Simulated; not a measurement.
# CH₃BF₂S: single points with varied inputs

Aim: run CH₃BF₂S under a spread of inputs, and see what each costs and gives.

Computed with an electronic-structure code, Gaussian basis. Level: the settings change from run to run.

### Step 1. The relaxed structure

The structure was relaxed beforehand with PBE0-D4 in a triple-zeta def2 set.

SMILES `FBSCF`, 8 atoms, charge 0, spin multiplicity 1.

Atoms are counted from 1 here; the program's logs count them from 0.

Bond lengths: F1–B2 1.323 Å, B2–S3 1.791 Å, B2–H6 1.194 Å, S3–C4 1.808 Å, C4–F5 1.369 Å, C4–H7 1.091 Å, C4–H8 1.090 Å. Angles: F1–B2–S3 121.6°, F1–B2–H6 119.8°, S3–B2–H6 118.5°, B2–S3–C4 102.1°, S3–C4–F5 111.3°, S3–C4–H7 107.1°, S3–C4–H8 109.9°, F5–C4–H7 108.7°, F5–C4–H8 108.8°, H7–C4–H8 111.0°.

Coordinates:

```
atom    x (Å)    y (Å)    z (Å)
  F1  -1.8090  -0.0384   0.4691
  B2  -0.8766   0.6294   1.1287
  S3   0.8473   0.5597   0.6465
  C4   0.7880  -0.5001  -0.8169
  F5   0.5747   0.2317  -1.9537
  H6  -1.1768   1.2849   2.0798
  H7   1.7580  -0.9933  -0.8962
  H8  -0.0134  -1.2310  -0.7134
```

### Step 2. PBE-QIDH/pcseg-2

Options: charge +1, multiplicity 2, atoms shaken by 0.03 Å, a point charge of 1.00 e beside it.

Contents of in.yaml:

```yaml
crystal:
  periodic: [false, false, false]
  atoms:
    - {symbol: F, position_ang: [-1.846221, -0.072237, 0.510076]}
    - {symbol: B, position_ang: [-0.785189, 0.583406, 1.117717]}
    - {symbol: S, position_ang: [0.847463, 0.586220, 0.676786]}
    - {symbol: C, position_ang: [0.763927, -0.513854, -0.865541]}
    - {symbol: F, position_ang: [0.583609, 0.246328, -2.013003]}
    - {symbol: H, position_ang: [-1.181362, 1.279773, 2.093749]}
    - {symbol: H, position_ang: [1.741827, -0.918700, -0.904296]}
    - {symbol: H, position_ang: [-0.026752, -1.222490, -0.723999]}
basis:
  gaussian: {orbitals: pcseg-2, point_charges: [{charge: 1.00, position_ang: [6.188, -0.046, -0.798]}]}
total_charge: 1
magnetization: {spin_polarized: true, initial_magnetization: 1}
hamiltonian: {xc: {name: PBE-QIDH}}
```

Started as:

```
> dft run in.yaml --threads 2 --pin off --events-out ev --progress --plain --max-ram 4352MiB
```

Output:

```text
Functional definition: PBE-QIDH
  name "PBE-QIDH"
  cite "Brémond, Sancho-García, Pérez-Jiménez & Adamo, J. Chem. Phys. 141, 031101 (2014) doi:10.1063/1.4890314"
  cite "Perdew, Burke & Ernzerhof, Phys. Rev. Lett. 77, 3865 (1996) doi:10.1103/PhysRevLett.77.3865"
  parameter a = 3^(-1/3)
  parameter c = 1/3
  exchange = (1 - a)*pbe_x + a*exact_x
  correlation = (1 - c)*pbe_c + c*(mp2_os + mp2_ss)
1186 factors; integrals over basis functions are off by at most 9.3e-4 eV
mean field evaluation 1: about -17991.6969 eV, gradient 4.3e1 eV
mean field evaluation 2: about -17991.8814 eV, gradient 4.3e1 eV
mean field evaluation 4: about -17998.3693 eV, gradient 5.4e0 eV
mean field evaluation 8: about -17998.5542 eV, gradient 8.0e-1 eV
mean field evaluation 16: about -17998.6024 eV, gradient 5.3e-2 eV
mean field evaluation 32: about -17998.6026 eV, gradient 1.1e-4 eV
mean field -17998.60259591 eV, -661.4364455086 hartree, gradient 5.4e-6 eV, S^2 0.759490; 4 other end points of the search recorded, 0 dependent functions left out
9 core orbitals not correlated: weight in the atoms' cores, before any rotation towards them, 1.000 or more for the frozen orbitals, at most 0.000 for the correlated occupied ones
reference -17998.60260877 eV, -661.4364459813 hartree; 15, 14 occupied and 172, 173 virtual orbitals, 1186 factors
second order -26.90590897 eV of doubles, -0.00000000 eV of singles
Total energy: -18007.57124510 eV, -661.7660372871 hartree
```

Wall time 19 s (2 threads of Arm Neoverse V1, shared host); peak memory 0.53 GiB.

⟨S²⟩ 0.759.

### Step 3. PBE0/cc-pVDZ

Options: D4 dispersion.

Contents of in.yaml:

```yaml
crystal:
  periodic: [false, false, false]
  atoms:
    - {symbol: F, position_ang: [-1.809042, -0.038447, 0.469106]}
    - {symbol: B, position_ang: [-0.876622, 0.629396, 1.128730]}
    - {symbol: S, position_ang: [0.847294, 0.559703, 0.646543]}
    - {symbol: C, position_ang: [0.788045, -0.500099, -0.816920]}
    - {symbol: F, position_ang: [0.574738, 0.231663, -1.953673]}
    - {symbol: H, position_ang: [-1.176812, 1.284941, 2.079838]}
    - {symbol: H, position_ang: [1.757961, -0.993272, -0.896166]}
    - {symbol: H, position_ang: [-0.013364, -1.230988, -0.713356]}
basis:
  gaussian: {orbitals: cc-pVDZ}
hamiltonian: {xc: {name: PBE0}, dispersion: d4}
output: {forces: true}
```

Launched as before.

Output (excerpt; [...] marks lines left out):

```text
Functional definition: PBE0
  name "PBE0"
  cite "Adamo & Barone, J. Chem. Phys. 110, 6158 (1999) doi:10.1063/1.478522"
  cite "Perdew, Burke & Ernzerhof, Phys. Rev. Lett. 77, 3865 (1996) doi:10.1103/PhysRevLett.77.3865"
  parent pbe
[...]
840 factors; integrals over basis functions are off by at most 9.2e-4 eV
[...]
mean field -18022.16016855 eV, -662.3021703354 hartree, gradient 3.3e-5 eV, S^2 0.000000; 0 other end points of the search recorded, 0 dependent functions left out
[...]
reference -18022.16019029 eV, -662.3021711341 hartree; 24, 24 occupied and 65, 65 virtual orbitals, 840 factors
Total energy: -18022.28530683 eV, -662.3067690822 hartree
Atom 0 at    -1.809042    -0.038447     0.469106 Å, force    -0.362037    -0.322039    -0.321805 eV/Å
Atom 1 at    -0.876622     0.629396     1.128730 Å, force     0.314174     0.193736     0.133517 eV/Å
Atom 2 at     0.847294     0.559703     0.646543 Å, force     0.138030     0.128837     0.186965 eV/Å
Atom 3 at     0.788045    -0.500099    -0.816920 Å, force    -0.052221     0.160116    -0.280634 eV/Å
Atom 4 at     0.574738     0.231663    -1.953673 Å, force    -0.022944     0.055988    -0.038226 eV/Å
Atom 5 at    -1.176812     1.284941     2.079838 Å, force    -0.058107     0.150287     0.225526 eV/Å
Atom 6 at     1.757961    -0.993272    -0.896166 Å, force     0.273442    -0.147530     0.026071 eV/Å
Atom 7 at    -0.013364    -1.230988    -0.713356 Å, force    -0.230337    -0.219394     0.068584 eV/Å
Dipole moment:     0.105401    -0.260583     0.130785 e Å
```

Wall time 2.3 s (2 threads of Arm Neoverse V1, shared host).

Largest force 0.582 eV/Å, dipole 1.49 D.

### Step 4. rPW86-PBE/STO-3G

This run has density fitting with def2-universal-jkfit.

in.yaml, as its differences from that of step 3:

```diff
@@ -12,4 +12,4 @@
 basis:
-  gaussian: {orbitals: cc-pVDZ}
-hamiltonian: {xc: {name: PBE0}, dispersion: d4}
+  gaussian: {orbitals: STO-3G, fitting: {mean_field: def2-universal-jkfit}}
+hamiltonian: {xc: {name: rPW86-PBE}}
 output: {forces: true}
```

Launched as before.

Output (excerpt; [...] marks lines left out):

```text
Functional definition: rPW86-PBE
  name "rPW86-PBE"
  cite "Murray, Lee & Langreth, J. Chem. Theory Comput. 5, 2754 (2009) doi:10.1021/ct900365q"
  cite "Perdew, Burke & Ernzerhof, Phys. Rev. Lett. 77, 3865 (1996) doi:10.1103/PhysRevLett.77.3865"
  parent pbe
[...]
486 factors; integrals over basis functions are off by at most 8.7e-3 eV
[...]
mean field -17833.84876201 eV, -655.3818537870 hartree, gradient 4.6e-5 eV, S^2 0.000000; 0 other end points of the search recorded, 0 dependent functions left out
[...]
reference -17833.84882041 eV, -655.3818559332 hartree; 24, 24 occupied and 8, 8 virtual orbitals, 486 factors
Total energy: -17833.84882041 eV, -655.3818559332 hartree
Atom 0 at    -1.809042    -0.038447     0.469106 Å, force    -0.504286    -0.313970    -0.281779 eV/Å
Atom 1 at    -0.876622     0.629396     1.128730 Å, force     0.295966     0.267492     0.287162 eV/Å
Atom 2 at     0.847294     0.559703     0.646543 Å, force     0.261223     1.155703     1.977071 eV/Å
Atom 3 at     0.788045    -0.500099    -0.816920 Å, force    -0.020456    -0.183871     0.086598 eV/Å
Atom 4 at     0.574738     0.231663    -1.953673 Å, force    -0.450101     1.350745    -2.350498 eV/Å
Atom 5 at    -1.176812     1.284941     2.079838 Å, force     0.174797    -0.108208    -0.196925 eV/Å
Atom 6 at     1.757961    -0.993272    -0.896166 Å, force     1.099634    -0.934648     0.155754 eV/Å
Atom 7 at    -0.013364    -1.230988    -0.713356 Å, force    -0.856778    -1.233244     0.322616 eV/Å
Dipole moment:     0.039429    -0.234081    -0.097448 e Å
```

Run time: 1.6 s. Hardware: 2 threads of Arm Neoverse V1, shared host.

Largest force 2.748 eV/Å, dipole 1.23 D.

### Step 5. LC-wPBE/def2-mTZVPP

Options: atoms shaken by 0.08 Å, a grid of angular degree 47, high accuracy.

Contents of in.yaml:

```yaml
crystal:
  periodic: [false, false, false]
  atoms:
    - {symbol: F, position_ang: [-1.998556, 0.024490, 0.450303]}
    - {symbol: B, position_ang: [-0.793391, 0.661462, 1.064125]}
    - {symbol: S, position_ang: [1.054417, 0.511435, 0.585977]}
    - {symbol: C, position_ang: [0.775315, -0.551416, -0.820955]}
    - {symbol: F, position_ang: [0.627595, 0.218918, -1.994724]}
    - {symbol: H, position_ang: [-1.106321, 1.315536, 2.167801]}
    - {symbol: H, position_ang: [1.841083, -1.109477, -0.977142]}
    - {symbol: H, position_ang: [-0.067322, -1.286397, -0.803783]}
basis:
  gaussian: {orbitals: def2-mTZVPP, final_grid: {core_spheres: 20, valence_spheres: 16, degree: 47}}
hamiltonian: {xc: {name: LC-wPBE}}
accuracy: high
```

The command is unchanged.

Output (excerpt; [...] marks lines left out):

```text
Functional definition: LC-wPBE
  name "LC-wPBE"
  cite "Vydrov & Scuseria, J. Chem. Phys. 125, 234109 (2006) doi:10.1063/1.2409292"
  cite "Heyd & Scuseria, J. Chem. Phys. 120, 7274 (2004) doi:10.1063/1.1668634"
  cite "Ernzerhof & Perdew, J. Chem. Phys. 109, 3313 (1998) doi:10.1063/1.476928"
  cite "Perdew, Burke & Ernzerhof, Phys. Rev. Lett. 77, 3865 (1996) doi:10.1103/PhysRevLett.77.3865"
  parent pbe
[...]
2662 factors; integrals over basis functions are off by at most 4.3e-9 eV
651 factors; integrals over basis functions are off by at most 2.0e-9 eV
[...]
mean field -18027.53916752 eV, -662.4998449015 hartree, gradient 3.5e-8 eV, S^2 0.000000; 0 other end points of the search recorded, 0 dependent functions left out
reference -18027.53916752 eV, -662.4998449016 hartree; 24, 24 occupied and 104, 104 virtual orbitals, 2662 factors
Total energy: -18027.53916752 eV, -662.4998449016 hartree
```

Run time: 8 s. Hardware: 2 threads of Arm Neoverse V1, shared host; peak memory 0.48 GiB.

### Step 6. wB97/def2-mTZVP

Options: finite nuclei.

Contents of in.yaml:

```yaml
crystal:
  periodic: [false, false, false]
  atoms:
    - {symbol: F, position_ang: [-1.809042, -0.038447, 0.469106]}
    - {symbol: B, position_ang: [-0.876622, 0.629396, 1.128730]}
    - {symbol: S, position_ang: [0.847294, 0.559703, 0.646543]}
    - {symbol: C, position_ang: [0.788045, -0.500099, -0.816920]}
    - {symbol: F, position_ang: [0.574738, 0.231663, -1.953673]}
    - {symbol: H, position_ang: [-1.176812, 1.284941, 2.079838]}
    - {symbol: H, position_ang: [1.757961, -0.993272, -0.896166]}
    - {symbol: H, position_ang: [-0.013364, -1.230988, -0.713356]}
basis:
  gaussian: {orbitals: def2-mTZVP, nuclear_model: gaussian}
hamiltonian: {xc: {name: wB97}}
```

Launched as before.

Output (excerpt; [...] marks lines left out):

```text
Functional definition: wB97
  name "wB97"
  cite "Chai & Head-Gordon, J. Chem. Phys. 128, 084106 (2008) doi:10.1063/1.2834918"
  cite "Becke, J. Chem. Phys. 107, 8554 (1997) doi:10.1063/1.475007"
[...]
  # The coefficients of nought are those of the uniform gas.
[...]
      + integral(e_c_pw_opposite_spin*poly(b97_u_opposite, 1, cos1, cos2, cos3, cos4))
1002 factors; their error is unknown
331 factors; integrals over basis functions are off by at most 1.8e-5 eV
[...]
mean field -18034.73547560 eV, -662.7643043454 hartree, gradient 3.2e-5 eV, S^2 0.000000; 0 other end points of the search recorded, 0 dependent functions left out
reference -18034.73546605 eV, -662.7643039947 hartree; 24, 24 occupied and 83, 83 virtual orbitals, 1002 factors
Total energy: -18034.73546605 eV, -662.7643039947 hartree
```

Wall time 4.6 s (2 threads of Arm Neoverse V1, shared host).

### Step 7. B2PLYP/6-31G*

Set apart from the defaults: charge +1, multiplicity 2, high accuracy.

in.yaml, as its differences from that of step 6:

```diff
@@ -12,3 +12,6 @@
 basis:
-  gaussian: {orbitals: def2-mTZVP, nuclear_model: gaussian}
-hamiltonian: {xc: {name: wB97}}
+  gaussian: {orbitals: "6-31G*"}
+total_charge: 1
+magnetization: {spin_polarized: true, initial_magnetization: 1}
+hamiltonian: {xc: {name: B2PLYP}}
+accuracy: high
```

Launched as before.

Output (excerpt; [...] marks lines left out):

```text
Functional definition: B2PLYP
  name "B2PLYP"
  cite "Grimme, J. Chem. Phys. 124, 034108 (2006) doi:10.1063/1.2148954"
  cite "Becke, Phys. Rev. A 38, 3098 (1988) doi:10.1103/PhysRevA.38.3098"
  cite "Lee, Yang & Parr, Phys. Rev. B 37, 785 (1988) doi:10.1103/PhysRevB.37.785"
[...]
1860 factors; integrals over basis functions are off by at most 3.6e-9 eV
[...]
mean field -18005.94083440 eV, -661.7061207990 hartree, gradient 7.6e-8 eV, S^2 0.755836; 2 other end points of the search recorded, 0 dependent functions left out
9 core orbitals not correlated: weight in the atoms' cores, before any rotation towards them, 1.000 or more for the frozen orbitals, at most 0.000 for the correlated occupied ones
reference -18005.94085448 eV, -661.7061215371 hartree; 15, 14 occupied and 61, 62 virtual orbitals, 1860 factors
second order -21.44116117 eV of doubles, -0.00000000 eV of singles
Total energy: -18011.72996800 eV, -661.9188675348 hartree
```

It took 11 s on 2 threads of Arm Neoverse V1, shared host.

⟨S²⟩ 0.756.

### Step 8. wB97X/ANO-RCC-VTZP

This run has high accuracy.

in.yaml, as its differences from that of step 7:

```diff
@@ -12,6 +12,5 @@
 basis:
-  gaussian: {orbitals: "6-31G*"}
-total_charge: 1
-magnetization: {spin_polarized: true, initial_magnetization: 1}
-hamiltonian: {xc: {name: B2PLYP}}
+  gaussian: {orbitals: ANO-RCC-VTZP}
+hamiltonian: {xc: {name: wB97X}}
 accuracy: high
+output: {forces: true}
```

Launched as before.

Output (excerpt; [...] marks lines left out):

```text
Functional definition: wB97X
  name "wB97X"
  cite "Chai & Head-Gordon, J. Chem. Phys. 128, 084106 (2008) doi:10.1063/1.2834918"
  cite "Becke, J. Chem. Phys. 107, 8554 (1997) doi:10.1063/1.475007"
[...]
  # The coefficients of nought are those of the uniform gas.
[...]
      + exact_x_lr(omega)
[...]
      + integral(e_c_pw_opposite_spin*poly(b97_u_opposite, 1, cos1, cos2, cos3, cos4))
3778 factors; integrals over basis functions are off by at most 3.4e-9 eV
566 factors; integrals over basis functions are off by at most 1.6e-9 eV
[...]
mean field -18070.47773236 eV, -664.0778080546 hartree, gradient 9.1e-8 eV, S^2 0.000000; 0 other end points of the search recorded, 0 dependent functions left out
[...]
reference -18070.47772660 eV, -664.0778078427 hartree; 24, 24 occupied and 172, 172 virtual orbitals, 3778 factors
Total energy: -18070.47772660 eV, -664.0778078427 hartree
Relativity: scalar
Atom 0 at    -1.809042    -0.038447     0.469106 Å, force    -0.113213    -0.090900    -0.093728 eV/Å
Atom 1 at    -0.876622     0.629396     1.128730 Å, force     0.055278     0.140329     0.162738 eV/Å
Atom 2 at     0.847294     0.559703     0.646543 Å, force     0.059472    -0.032095    -0.085357 eV/Å
Atom 3 at     0.788045    -0.500099    -0.816920 Å, force     0.074124    -0.161138     0.276699 eV/Å
Atom 4 at     0.574738     0.231663    -1.953673 Å, force    -0.038478     0.110697    -0.165231 eV/Å
Atom 5 at    -1.176812     1.284941     2.079838 Å, force    -0.012090    -0.025364    -0.032174 eV/Å
Atom 6 at     1.757961    -0.993272    -0.896166 Å, force    -0.073413     0.025073    -0.027006 eV/Å
Atom 7 at    -0.013364    -1.230988    -0.713356 Å, force     0.048320     0.033397    -0.035941 eV/Å
Dipole moment:     0.115550    -0.248213     0.169205 e Å
```

Wall time 5.6 min (2 threads of Arm Neoverse V1, shared host); peak memory 1.7 GiB.

Largest force 0.329 eV/Å, dipole 1.55 D.

### Step 9. PBEsol/STO-3G

Options: multiplicity 3.

in.yaml, as its differences from that of step 8:

```diff
@@ -12,5 +12,5 @@
 basis:
-  gaussian: {orbitals: ANO-RCC-VTZP}
-hamiltonian: {xc: {name: wB97X}}
-accuracy: high
+  gaussian: {orbitals: STO-3G}
+magnetization: {spin_polarized: true, initial_magnetization: 2}
+hamiltonian: {xc: {name: PBEsol}}
 output: {forces: true}
```

The command is unchanged.

Output (excerpt; [...] marks lines left out):

```text
Functional definition: PBEsol
  name "PBEsol"
  cite "Perdew et al., Phys. Rev. Lett. 100, 136406 (2008) doi:10.1103/PhysRevLett.100.136406"
  cite "Perdew, Burke & Ernzerhof, Phys. Rev. Lett. 77, 3865 (1996) doi:10.1103/PhysRevLett.77.3865"
  parent pbesol
[...]
426 factors; integrals over basis functions are off by at most 3.3e-5 eV
[...]
mean field -17753.31205472 eV, -652.4221843839 hartree, gradient 1.1e-5 eV, S^2 2.001653; 13 other end points of the search recorded, 0 dependent functions left out
[...]
reference -17753.31207254 eV, -652.4221850387 hartree; 25, 23 occupied and 7, 9 virtual orbitals, 426 factors
Total energy: -17753.31207254 eV, -652.4221850387 hartree
Atom 0 at    -1.809042    -0.038447     0.469106 Å, force    -2.697888    -2.123561    -2.102000 eV/Å
Atom 1 at    -0.876622     0.629396     1.128730 Å, force    -0.181005     2.152911     3.274074 eV/Å
Atom 2 at     0.847294     0.559703     0.646543 Å, force     2.816992     0.497144     0.655200 eV/Å
Atom 3 at     0.788045    -0.500099    -0.816920 Å, force    -0.072500     0.270407    -0.156225 eV/Å
Atom 4 at     0.574738     0.231663    -1.953673 Å, force    -0.380715     1.118387    -1.813015 eV/Å
Atom 5 at    -1.176812     1.284941     2.079838 Å, force     0.244810     0.021949    -0.445280 eV/Å
Atom 6 at     1.757961    -0.993272    -0.896166 Å, force     1.127208    -0.828282     0.240514 eV/Å
Atom 7 at    -0.013364    -1.230988    -0.713356 Å, force    -0.856900    -1.108954     0.346732 eV/Å
Dipole moment:     0.366428    -0.332705    -0.296803 e Å
```

Run time: 4.2 s. Hardware: 2 threads of Arm Neoverse V1, shared host.

Largest force 4.026 eV/Å, dipole 2.77 D, ⟨S²⟩ 2.002.

### Step 10. BLYP/pcseg-2

Options: charge -1, multiplicity 2, atoms shaken by 0.15 Å, D3(BJ) dispersion.

Contents of in.yaml:

```yaml
crystal:
  periodic: [false, false, false]
  atoms:
    - {symbol: F, position_ang: [-1.736120, 0.065668, 0.626159]}
    - {symbol: B, position_ang: [-1.107007, 0.624424, 1.224478]}
    - {symbol: S, position_ang: [0.552938, 0.495706, 0.457020]}
    - {symbol: C, position_ang: [0.706881, -0.575556, -0.568888]}
    - {symbol: F, position_ang: [0.651325, 0.338791, -2.048923]}
    - {symbol: H, position_ang: [-1.070412, 0.990110, 1.886669]}
    - {symbol: H, position_ang: [1.541892, -0.938308, -0.988571]}
    - {symbol: H, position_ang: [-0.065932, -1.449800, -0.947300]}
basis:
  gaussian: {orbitals: pcseg-2}
total_charge: -1
magnetization: {spin_polarized: true, initial_magnetization: 1}
hamiltonian: {xc: {name: BLYP}, dispersion: d3bj}
output: {forces: true}
```

Same command.

Output (excerpt; [...] marks lines left out):

```text
Functional definition: BLYP
  name "BLYP"
  cite "Becke, Phys. Rev. A 38, 3098 (1988) doi:10.1103/PhysRevA.38.3098"
  cite "Lee, Yang & Parr, Phys. Rev. B 37, 785 (1988) doi:10.1103/PhysRevB.37.785"
[...]
1054 factors; their error is unknown
[...]
mean field -18023.01643694 eV, -662.3336376182 hartree, gradient 2.8e-5 eV, S^2 0.752740; 4 other end points of the search recorded, 0 dependent functions left out
[...]
reference -18023.01676676 eV, -662.3336497388 hartree; 25, 24 occupied and 171, 172 virtual orbitals, 1054 factors
Total energy: -18023.34614755 eV, -662.3457542597 hartree
Atom 0 at    -1.736120     0.065668     0.626159 Å, force   -24.665353   -19.283253   -19.217423 eV/Å
Atom 1 at    -1.107007     0.624424     1.224478 Å, force    20.460017     1.312916   -12.211778 eV/Å
Atom 2 at     0.552938     0.495706     0.457020 Å, force     2.917477     6.947034     7.550512 eV/Å
Atom 3 at     0.706881    -0.575556    -0.568888 Å, force    -3.379104    -8.036186    -5.828022 eV/Å
Atom 4 at     0.651325     0.338791    -2.048923 Å, force    -0.414828     0.927732    -2.599061 eV/Å
Atom 5 at    -1.070412     0.990110     1.886669 Å, force     0.685202    17.244730    31.506018 eV/Å
Atom 6 at     1.541892    -0.938308    -0.988571 Å, force     3.692579    -1.040276    -0.483911 eV/Å
Atom 7 at    -0.065932    -1.449800    -0.947300 Å, force     0.704010     1.927304     1.283665 eV/Å
Dipole moment:    -0.239906    -0.472793     0.445325 e Å
```

Run time: 8.5 s. Hardware: 2 threads of Arm Neoverse V1, shared host.

Largest force 36.736 eV/Å, ⟨S²⟩ 0.753.

### Step 11. The runs in one table

```
              level  charge  multiplicity              geometry  functions  energy (eV)     time
   PBE-QIDH/pcseg-2       1             2  shaken, point charge        196   -18007.571     19 s
       PBE0/cc-pVDZ       0             1               relaxed         89   -18022.285    2.3 s
   rPW86-PBE/STO-3G       0             1               relaxed         32   -17833.849    1.6 s
LC-wPBE/def2-mTZVPP       0             1                shaken        128   -18027.539      8 s
    wB97/def2-mTZVP       0             1               relaxed        107   -18034.735    4.6 s
      B2PLYP/6-31G*       1             2               relaxed         85   -18011.730     11 s
 wB97X/ANO-RCC-VTZP       0             1               relaxed        196   -18070.478  5.6 min
      PBEsol/STO-3G       0             3               relaxed         32   -17753.312    4.2 s
       BLYP/pcseg-2      -1             2                shaken        196   -18023.346    8.5 s
```

### Step 12. Results

| quantity | value |
| --- | --- |
| runs | 9 |
| quickest | rPW86-PBE/STO-3G, 1.6 s |
| slowest | wB97X/ANO-RCC-VTZP, 5.6 min |
| spread of total energies, same state and geometry | 236.6 eV |
| dipole, same state and geometry | 1.23 to 1.55 D |

Run time spans a factor of 203, from rPW86-PBE/STO-3G to wB97X/ANO-RCC-VTZP. The jobs differ in tasks and options as well as level. Total energies at one charge and spin differ by 237 eV between levels, so only differences within one level mean anything. Some of these runs are scalar-relativistic and others not, which shifts the totals of all-electron atoms past neon by eV; core potentials, where a basis has them, take the core out of the total altogether. At the PBE0-D4/def2-TZVP geometry and in the same state, runs without warnings or point charges leave forces up to 2.75 eV/Å (rPW86-PBE/STO-3G). At that geometry and state the dipole changes by 25 % between the lowest and highest value.
